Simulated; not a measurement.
# Tl2SnCl6 (Fm-3m): an atom of Cl hops into a vacancy, part 2 of 4

Aim: the barrier for Cl6 to jump 3.45 Å into the empty Cl site beside it, in a 1×1×1 supercell of Tl2SnCl6 (Fm-3m) with one Cl atom removed. Both ends are relaxed, then joined by a climbing-image band.

DFT PBEsol, scalar-relativistic, plane waves, PAW.

## (3) Relaxing the first end

The input, input.yaml:

```yaml
crystal:
  lattice:
    - [0.0, 4.9393384337, 4.9393384337]
    - [4.9393384337, 0.0, 4.9393384337]
    - [4.9393384337, 4.9393384337, 0.0]
  atoms:
    - { symbol: Tl, position: [0.25, 0.25, 0.25] }
    - { symbol: Tl, position: [0.75, 0.75, 0.75] }
    - { symbol: Sn, position: [0.0, 0.0, 0.0] }
    - { symbol: Cl, position: [0.7530153143, 0.2469846857, 0.2469846857] }
    - { symbol: Cl, position: [0.2469846857, 0.7530153143, 0.2469846857] }
    - { symbol: Cl, position: [0.2469846857, 0.7530153143, 0.7530153143] }
    - { symbol: Cl, position: [0.7530153143, 0.2469846857, 0.7530153143] }
    - { symbol: Cl, position: [0.7530153143, 0.7530153143, 0.2469846857] }
basis:
  ecutwfc: 420
  ecutrho_ratio: 4
kpoints:
  mp_grid: { grid: [3, 3, 3] }
hamiltonian:
  xc: pbesol
scf:
  occupations: { method: gaussian, width: 0.05 }
output:
  forces: true
  stress: true
  eigenvalues: true
relax:
  f_tol: 0.03
  max_steps: 30
```

Run with:

```
$ dft run input.yaml --threads 8 --pin off --max-ram 12288MiB --backend cpu --events-out ev --progress --plain --runs-dir out
```

What it wrote:

```text
Warning: output.stress: scf.convergence.dr2_threshold = 1e-7 eV (the SCF's general default) is looser than the 8e-10 eV advised for a printed stress (1e-10 eV for each atom of the cell: 8). What an SCF threshold leaves in a stress goes as its square root, and in the free energy as the threshold itself, and one threshold admits the most on a small cell: of the crystals measured, under no hybrid functional and no lock of the moments, on runs that ended without the residual-converged pass, on stresses that held no estimate of that error, the worst erred by over 100 MPa in a component at 1e-7 eV an atom and by under 5 at 1e-10. Every solve of this run answers to scf.convergence.dr2_threshold, and the tensor of one is reported: a single SCF on the reported geometry and on this run's grids (its basis.xc_grid and basis.ecutrho_ratio typed), with scf.convergence.dr2_threshold at 8e-10 eV or tighter, prints it and tightens no other solve. Else set scf.convergence.dr2_threshold to 8e-10 eV or tighter. The threshold is an SCF's pass mark: one that does not reach it within its budget of iterations ends unconverged, or closes short of it on a stop that the run arms, and scf.convergence.dr2_threshold's page says what that costs each kind of run
Warning: RAYON_NUM_THREADS=8 ignored (pool sized by the plan → 8); use --threads N
Engine: dft, x86_64-unknown-linux-gnu
Pseudopotentials: kind: paw
Pseudopotential: Tl, paw, valence charge 13, recommended cutoff 420 eV (normal), Tl.paw
Pseudopotential: Sn, paw, valence charge 14, recommended cutoff 420 eV (normal), Sn.paw
Pseudopotential: Cl, paw, valence charge 7, recommended cutoff 420 eV (normal), Cl.paw
Functional definition: PBEsol
  exchange = pbesol_x
  correlation = pbesol_c
Crystal: 8 atoms, lattice volume = 241.011 Å³
Basis set: ecut = 420 eV, 4693 PW (Γ), exchange–correlation on 96×96×96 points (8 copies of the dense FFT grid, shifted against one another)
Bands: 46, of which v1, the nominal top of the filled ones, is band 38 counted from 1 (37 counted from 0)
Symmetry: 8 space group operations
Space group: I4mm (ITA 107), of the structure as read, at distance tolerance 6.2e-5 Å
k-points: 6 of 27 (time reversal used)
Non-local potential: Tl, projectors of the file, l = 0: 2, l = 1: 2, l = 2: 2, l = 3: 1
Non-local potential: Sn, projectors of the file, l = 0: 2, l = 1: 2, l = 2: 2, l = 3: 2
Non-local potential: Cl, projectors of the file, l = 0: 2, l = 1: 2, l = 2: 2
PAW form: soft (Blöchl's): semilocal exchange-correlation on the pseudo side does not see the compensation charge
PAW frozen core: Tl, regenerated for the run's functional, and the local potential with it (the file was generated under x = pbe(κ = 0.804, μ = 0.2195149727645171), c = pbe(β = 0.06672455060314922))
PAW frozen core: Sn, regenerated for the run's functional, and the local potential with it (the file was generated under x = pbe(κ = 0.804, μ = 0.2195149727645171), c = pbe(β = 0.06672455060314922))
PAW frozen core: Cl, regenerated for the run's functional, and the local potential with it (the file was generated under x = pbe(κ = 0.804, μ = 0.2195149727645171), c = pbe(β = 0.06672455060314922))
PAW one-centre angular grid: Tl, 590 points (default); XC on 64 Gauss nodes
PAW one-centre angular grid: Sn, 590 points (default); XC on 64 Gauss nodes
PAW one-centre angular grid: Cl, 110 points (default); XC on 64 Gauss nodes
Initial density: superposition of atomic densities (neutral atoms: chi_scale 0, normalization atom), corrected by the library's trained network
Initial wavefunctions: pseudopotential atomic-orbital guess
Functional: x = pbesol(κ = 0.804, μ = 0.12345679012345678), c = pbesol(β = 0.046)
SCF iter   1: F=—  HF=-33851.790646 eV  |F-HF|=—  |Δ(HF+E_count)|=         —  Δρ=5.04e-3  dr2=9.53e-2  ethr=1.77e-3  ⟨swp⟩=10.0  Hψ=1271  notcnv=0
preconditioner: auto → LDOS  [insulator: Δε(μ)=0.080 eV  Ē_g=11.086 eV  σ=0.050 eV  W_gap=0.58  n_scr=58 (ndim 8)  ℏωp=19.3 eV  f_vac=0.081  D(μ)=3.67/eV (n_scr^D=14)  ε∞_Penn≈4.0  β→1.0]
SCF iter   2: F=—  HF=-33851.776158 eV  |F-HF|=—  |Δ(HF+E_count)|=   1.45e-2  Δρ=3.17e-3  dr2=3.54e-2  ethr=1.27e-4  ⟨swp⟩=2.0  Hψ=548  notcnv=0  defer=7
SCF iter   3: F=—  HF=-33851.770242 eV  |F-HF|=—  |Δ(HF+E_count)|=   5.92e-3  Δρ=2.01e-3  dr2=2.11e-2  ethr=4.72e-5  ⟨swp⟩=2.5  Hψ=531  notcnv=0  defer=7
SCF iter   4: F=—  HF=-33851.768454 eV  |F-HF|=—  |Δ(HF+E_count)|=   1.79e-3  Δρ=1.73e-3  dr2=1.38e-2  ethr=2.82e-5  ⟨swp⟩=2.0  Hψ=528  notcnv=0  defer=6
SCF iter   5: F=—  HF=-33851.765081 eV  |F-HF|=—  |Δ(HF+E_count)|=   3.37e-3  Δρ=7.04e-4  dr2=3.51e-3  ethr=1.84e-5  ⟨swp⟩=2.0  Hψ=524  notcnv=0  defer=7
SCF iter   6: F=—  HF=-33851.764007 eV  |F-HF|=—  |Δ(HF+E_count)|=   1.07e-3  Δρ=2.01e-4  dr2=3.00e-4  ethr=4.68e-6  ⟨swp⟩=2.2  Hψ=402  notcnv=0  defer=7
SCF iter   7: F=—  HF=-33851.763995 eV  |F-HF|=—  |Δ(HF+E_count)|=   1.26e-5  Δρ=9.80e-5  dr2=4.30e-5  ethr=4.00e-7  ⟨swp⟩=2.2  Hψ=504  notcnv=0  defer=7
SCF iter   8: F=-33851.764024 eV  HF=-33851.764020 eV  |F-HF|=3.67e-6  |Δ(HF+E_count)|=   2.51e-5  Δρ=3.18e-5  dr2=4.05e-6  ethr=3.00e-8  ⟨swp⟩=11.8  Hψ=1327  notcnv=0
SCF 1 converged in 8 iterations: F = -33851.764024 eV  dr2 = 4.05e-6
relax step   1: F+E_penalty+E_count = -33851.76402369 eV  Δ(F+E_penalty+E_count) = +0.000e0 eV  max|allowed force component| = 1.042e0 eV/Å  Δτ_max = 0.0000 Å  (8 SCF iters, dr2 threshold 2.25e-5 eV, accepted)
Initial density: handed on by an earlier stage of this run
Initial wavefunctions: those handed on with the density
iter 1 solved again at ethr=7.38e-5 eV; its pass at ethr=3.10e-3 eV (dr2=5.54e-2 eV) is discarded
SCF iter   1: F=—  HF=-33851.979428 eV  |F-HF|=—  |Δ(HF+E_count)|=         —  Δρ=4.86e-3  dr2=5.59e-2  ethr=7.38e-5  ⟨swp⟩=1.8  Hψ=1058  notcnv=0  defer=11
preconditioner: auto → LDOS  [insulator: Δε(μ)=0.163 eV  Ē_g=10.950 eV  σ=0.050 eV  W_gap=0.62  n_scr=58 (ndim 8)  ℏωp=19.3 eV  f_vac=0.076  D(μ)=3.18/eV (n_scr^D=14)  ε∞_Penn≈4.1  β→1.0]
SCF iter   2: F=—  HF=-33851.986967 eV  |F-HF|=—  |Δ(HF+E_count)|=   7.54e-3  Δρ=3.62e-3  dr2=7.71e-2  ethr=7.38e-5  ⟨swp⟩=3.0  Hψ=632  notcnv=0  defer=11
SCF iter   3: F=—  HF=-33851.967427 eV  |F-HF|=—  |Δ(HF+E_count)|=   1.95e-2  Δρ=1.17e-3  dr2=7.75e-3  ethr=7.38e-5  ⟨swp⟩=3.0  Hψ=546  notcnv=0  defer=11
SCF iter   4: F=—  HF=-33851.965260 eV  |F-HF|=—  |Δ(HF+E_count)|=   2.17e-3  Δρ=2.60e-4  dr2=2.94e-4  ethr=1.03e-5  ⟨swp⟩=2.0  Hψ=500  notcnv=0  defer=11
SCF iter   5: F=—  HF=-33851.965210 eV  |F-HF|=—  |Δ(HF+E_count)|=   5.02e-5  Δρ=1.38e-4  dr2=1.09e-4  ethr=3.92e-7  ⟨swp⟩=2.0  Hψ=493  notcnv=0  defer=11
SCF iter   6: F=-33851.965171 eV  HF=-33851.965200 eV  |F-HF|=2.87e-5  |Δ(HF+E_count)|=   9.65e-6  Δρ=9.22e-5  dr2=4.00e-5  ethr=9.05e-8  ⟨swp⟩=10.3  Hψ=1396  notcnv=0
SCF 2 converged in 6 iterations: F = -33851.965171 eV  dr2 = 4.00e-5
relax step   2: F+E_penalty+E_count = -33851.96517134 eV  Δ(F+E_penalty+E_count) = -2.011e-1 eV  max|allowed force component| = 4.071e-1 eV/Å  Δτ_max = 0.1300 Å  (6 SCF iters, dr2 threshold 6.79e-5 eV, accepted)
SCF iter   1: F=—  HF=-33851.982323 eV  |F-HF|=—  |Δ(HF+E_count)|=         —  Δρ=9.66e-4  dr2=1.81e-3  ethr=2.22e-5  ⟨swp⟩=3.0  Hψ=718  notcnv=0  defer=11
preconditioner: auto → LDOS  [insulator: Δε(μ)=0.155 eV  Ē_g=11.001 eV  σ=0.050 eV  W_gap=0.62  n_scr=58 (ndim 8)  ℏωp=19.3 eV  f_vac=0.079  D(μ)=3.18/eV (n_scr^D=14)  ε∞_Penn≈4.1  β→1.0]
SCF iter   2: F=—  HF=-33851.981760 eV  |F-HF|=—  |Δ(HF+E_count)|=   5.63e-4  Δρ=3.98e-4  dr2=4.88e-4  ethr=2.41e-6  ⟨swp⟩=2.0  Hψ=550  notcnv=0  defer=11
SCF iter   3: F=—  HF=-33851.981603 eV  |F-HF|=—  |Δ(HF+E_count)|=   1.57e-4  Δρ=1.50e-4  dr2=8.27e-5  ethr=6.51e-7  ⟨swp⟩=2.0  Hψ=491  notcnv=0  defer=11
SCF iter   4: F=-33851.981571 eV  HF=-33851.981577 eV  |F-HF|=6.04e-6  |Δ(HF+E_count)|=   2.52e-5  Δρ=4.31e-5  dr2=8.07e-6  ethr=1.38e-8  ⟨swp⟩=9.7  Hψ=1351  notcnv=0
SCF 3 converged in 4 iterations: F = -33851.981571 eV  dr2 = 8.07e-6
relax step   3: F+E_penalty+E_count = -33851.98157143 eV  Δ(F+E_penalty+E_count) = -1.640e-2 eV  max|allowed force component| = 9.419e-2 eV/Å  Δτ_max = 0.0197 Å  (4 SCF iters, dr2 threshold 1.04e-5 eV, accepted)
SCF iter   1: F=—  HF=-33851.983018 eV  |F-HF|=—  |Δ(HF+E_count)|=         —  Δρ=6.72e-4  dr2=9.63e-4  ethr=6.11e-6  ⟨swp⟩=3.0  Hψ=736  notcnv=0  defer=11
preconditioner: auto → LDOS  [insulator: Δε(μ)=0.150 eV  Ē_g=11.010 eV  σ=0.050 eV  W_gap=0.62  n_scr=58 (ndim 8)  ℏωp=19.3 eV  f_vac=0.080  D(μ)=3.18/eV (n_scr^D=14)  ε∞_Penn≈4.1  β→1.0]
SCF iter   2: F=—  HF=-33851.983168 eV  |F-HF|=—  |Δ(HF+E_count)|=   1.50e-4  Δρ=5.28e-4  dr2=1.44e-3  ethr=1.28e-6  ⟨swp⟩=2.0  Hψ=550  notcnv=0  defer=11
SCF iter   3: F=—  HF=-33851.982691 eV  |F-HF|=—  |Δ(HF+E_count)|=   4.76e-4  Δρ=8.49e-5  dr2=2.21e-5  ethr=1.28e-6  ⟨swp⟩=2.0  Hψ=491  notcnv=0  defer=11
SCF iter   4: F=—  HF=-33851.982560 eV  |F-HF|=—  |Δ(HF+E_count)|=   1.31e-4  Δρ=4.58e-5  dr2=1.08e-5  ethr=2.95e-8  ⟨swp⟩=2.0  Hψ=429  notcnv=0  defer=11
SCF iter   5: F=—  HF=-33851.982559 eV  |F-HF|=—  |Δ(HF+E_count)|=   1.33e-6  Δρ=2.83e-5  dr2=4.48e-6  ethr=1.44e-8  ⟨swp⟩=2.8  Hψ=492  notcnv=0  defer=11
SCF iter   6: F=—  HF=-33851.982558 eV  |F-HF|=—  |Δ(HF+E_count)|=   7.31e-7  Δρ=1.89e-5  dr2=1.61e-6  ethr=5.97e-9  ⟨swp⟩=2.3  Hψ=386  notcnv=0  defer=11
SCF iter   7: F=—  HF=-33851.982558 eV  |F-HF|=—  |Δ(HF+E_count)|=   4.74e-7  Δρ=8.67e-6  dr2=3.43e-7  ethr=2.15e-9  ⟨swp⟩=2.0  Hψ=482  notcnv=0  defer=11
SCF iter   8: F=-33851.982557 eV  HF=-33851.982557 eV  |F-HF|=8.66e-10  |Δ(HF+E_count)|=   7.52e-8  Δρ=1.97e-6  dr2=1.14e-8  ethr=1.33e-10  ⟨swp⟩=11.0  Hψ=1230  notcnv=0
SCF 4 converged in 8 iterations: F = -33851.982557 eV  dr2 = 1.14e-8
relax step   4: F+E_penalty+E_count = -33851.98255747 eV  Δ(F+E_penalty+E_count) = -9.860e-4 eV  max|allowed force component| = 2.719e-2 eV/Å  Δτ_max = 0.0147 Å  (8 SCF iters, accepted)
SCF converged after 8 iterations
Free energy (F): -33851.982557 eV
Harris-Foulkes:  -33851.982557 eV  (|F-HF|=8.66e-10)
Internal energy: -33851.978583 eV  (E = F + TS)
E sigma→0 (E₀):  -33851.980570 eV
Entropy (-TS):   -0.003974 eV (-0.497 meV/atom)
Fermi energy:    4.661163 eV
--- Per-component energies (eV) ---
  E_band       = -365.698574
  E_kinetic    = 1649.506006
  E_local      = -4936.277001  (includes V_loc(G=0)·N_el)
  E_nonlocal   = 755.298408
  E_hartree    = 2015.711929
  E_xc         = -1363.942245
  E_vxc        = -983.664800  (∫ρ·V_xc dr)
  E_paw        = -27304.996712  (= ΣΔE_a)
  E_vpaw       = -881.984074  (= ΣTr[D̂ρ^β])
  E_aug_tail   = 0.000538  (compensation charges beyond the density's cutoff)
  E_ewald      = -4668.033036
  E_core_change = 0.753530  (= ΣΔE_core)
  E_smearing   = -0.003974  (= −TS)
  E_closure    = 0.000000  (closes the sum)
  Σ components = -33851.982557   (vs F -33851.982557, Δ=0.00e0)
--- Forces (eV/Å), atoms counted from 1 ---
  atom   1  Tl    -0.00000000     0.00000000    -0.02720516
  atom   2  Tl    -0.00000000    -0.00000000    -0.02720516
  atom   3  Sn    -0.00000000     0.00000000     0.00684126
  atom   4  Cl     0.00504960    -0.00000000     0.00897114
  atom   5  Cl    -0.00000000     0.00504960     0.00897114
  atom   6  Cl    -0.00504960    -0.00000000     0.00897114
  atom   7  Cl    -0.00000000    -0.00504960     0.00897114
  atom   8  Cl     0.00000000     0.00000000     0.01156370
  max |Σ_I F_I| component: 1.21e-4 eV/Å
--- Stress (GPa, compression-positive) ---
        0.312506       0.000000      -0.000000
        0.000000       0.312506       0.000000
       -0.000000       0.000000      -1.394255
  P = ⅓ Tr σ = -0.2564 GPa (-2.564 kbar)
--- Band table (eV; the first three rows and the last of 6) ---
  k-point 0: bands = ["-17.0357", "-17.0054", "-16.9182", "-16.9182", "-16.8989", "-11.1094", "-10.3045", "-10.3045", "-10.1938", "-9.8640", "-6.4124", "-6.4029", "-6.3910", "-6.3790", "-6.3727", "-6.3727", "-6.3388", "-6.3325", "-6.3292", "-6.3292", "-3.2870", "-0.4445", "-0.4067", "-0.4067", "-0.2659", "0.1539", "0.2237", "0.6354", "0.6354", "1.9832", "2.0395", "2.1474", "2.1474", "2.3229", "2.4160", "2.4160", "2.8392", "3.8759", "7.3489", "8.2368", "8.2368", "8.9937", "8.9937", "9.2191", "9.3745", "9.3745"]
  k-point 1: bands = ["-17.0358", "-17.0055", "-16.9182", "-16.9182", "-16.8989", "-10.9930", "-10.4292", "-10.2180", "-10.2123", "-9.9589", "-6.4122", "-6.4062", "-6.3961", "-6.3892", "-6.3811", "-6.3761", "-6.3484", "-6.3414", "-6.3393", "-6.3369", "-3.0478", "-1.0973", "-0.8037", "-0.2127", "0.0179", "0.3321", "0.6714", "0.9060", "1.5223", "1.6815", "1.7085", "1.8170", "2.1170", "2.2875", "2.3218", "2.3735", "2.6223", "4.4758", "7.0508", "7.6130", "7.7012", "8.1988", "8.7860", "8.8290", "8.8839", "9.0561"]
  k-point 2: bands = ["-17.0357", "-17.0057", "-16.9182", "-16.9182", "-16.8989", "-10.9527", "-10.3313", "-10.3094", "-10.2154", "-10.0267", "-6.4131", "-6.4096", "-6.3945", "-6.3908", "-6.3831", "-6.3818", "-6.3507", "-6.3452", "-6.3385", "-6.3319", "-2.9341", "-1.0561", "-0.9488", "0.0165", "0.0674", "0.4081", "0.8326", "0.9236", "1.4122", "1.6746", "1.6984", "1.7986", "1.8799", "2.1120", "2.1908", "2.2784", "2.4835", "4.8010", "6.7297", "7.7990", "7.9692", "8.3374", "8.6740", "8.7290", "8.7486", "9.4591"]
  k-point 5: bands = ["-17.0360", "-17.0055", "-16.9182", "-16.9182", "-16.8989", "-10.8813", "-10.5186", "-10.2509", "-10.2224", "-9.9498", "-6.4116", "-6.4073", "-6.4070", "-6.3895", "-6.3881", "-6.3842", "-6.3550", "-6.3525", "-6.3505", "-6.3336", "-2.8972", "-1.2758", "-1.1117", "-0.3699", "0.2771", "0.4465", "0.9207", "1.4204", "1.5095", "1.7073", "1.7613", "1.7677", "2.1224", "2.1786", "2.3030", "2.4050", "2.5943", "4.6499", "6.8939", "7.1641", "7.3305", "7.7692", "8.0437", "8.5512", "8.5732", "9.2126"]
--- Relaxed structure (4 steps of the walk, 4 accepted, 0 SCFs on fresh bases) ---
  F+E_penalty+E_count = -33851.98255747 eV   max|allowed force component| = 2.719e-2 eV/Å
  atoms:
    - { symbol: Tl, position: [0.2498967695469395, 0.2498967695469395, 0.2501032304530605] }
    - { symbol: Tl, position: [0.7498967695469395, 0.7498967695469395, 0.7501032304530605] }
    - { symbol: Sn, position: [-0.005732806760905347, -0.005732806760905347, 0.005732806760905347] }
    - { symbol: Cl, position: [0.744628664196012, 0.26007369075080944, 0.25537133580398796] }
    - { symbol: Cl, position: [0.26007369075080944, 0.744628664196012, 0.25537133580398796] }
    - { symbol: Cl, position: [0.26007369075080944, 0.744628664196012, 0.7399263092491907] }
    - { symbol: Cl, position: [0.744628664196012, 0.26007369075080944, 0.7399263092491907] }
    - { symbol: Cl, position: [0.7495498720733837, 0.7495498720733837, 0.25045012792661625] }
```

Run time: 9.6 s. Hardware: 8 threads of an x86-64 CPU, shared host; peak memory 0.71 GiB.

Step by step:

```
step  energy from step 1 (eV/cell)  largest force component (eV/Å)
   1                        0.0000                          1.0422
   2                       -0.2011                          0.4071
   3                       -0.2175                          0.0942
   4                       -0.2185                          0.0272
```

Step 1 is the start.

The largest move, 0.11 Å, is shared by several atoms, Cl7 among them.

(Continued in part 3 of 4.)
